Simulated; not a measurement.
## YScO2: equation of state with r2SCAN

YScO2:

```xyz
4
Lattice="1.7933 1.0353 6.1318 -1.7933 1.0353 6.1318 0.0000 -2.0707 6.1318" Properties=species:S:1:pos:R:3 pbc="T T T"
Y     0.0000    0.0000    9.1977
Sc    0.0000    0.0000    0.0000
O     0.0000    0.0000   16.3723
O     0.0000    0.0000    2.0231
```

The cell comes from a database or a generator and needn't be the stable form of this composition.

| Quantity | Value |
| --- | --- |
| Program | unnamed code |
| Task | equation of state |
| Functional | r2SCAN |
| Potentials or basis | built-in PAW |
| Cutoff | 500 eV |
| Density cutoff | 2000 eV |
| k mesh | 9 × 9 × 9 |
| Occupations | fermi-dirac, width 0.05 eV |
| Spin | no spin polarisation |

| Quantity | Value |
| --- | --- |
| Equilibrium volume | 16.71 Å³/atom |
| Bulk modulus at fixed shape and positions | 127 GPa |
| Pressure derivative of the bulk modulus | 4.1 |

Energy against volume, from the lowest point:
```
volume (Å³/atom)  energy (meV/atom)
          16.052              11.06
          16.394               2.48
          16.736               0.00
          17.077               3.02
          17.419              10.98
          17.760              23.41
          18.102              39.86
```


Caveat: the cell was scaled at fixed shape and fractional positions, which overstates the stiffness of a crystal with free parameters, most of all of layers and chains; the PAW data sets were made with another functional, which shifts forces and pressure a little.

Run time: a run of the r2SCAN equation of state behind this (4 atoms in its input) took 61 s of wall time on 2 threads of Arm Neoverse V2. The host was shared with other jobs. The program was a development build.
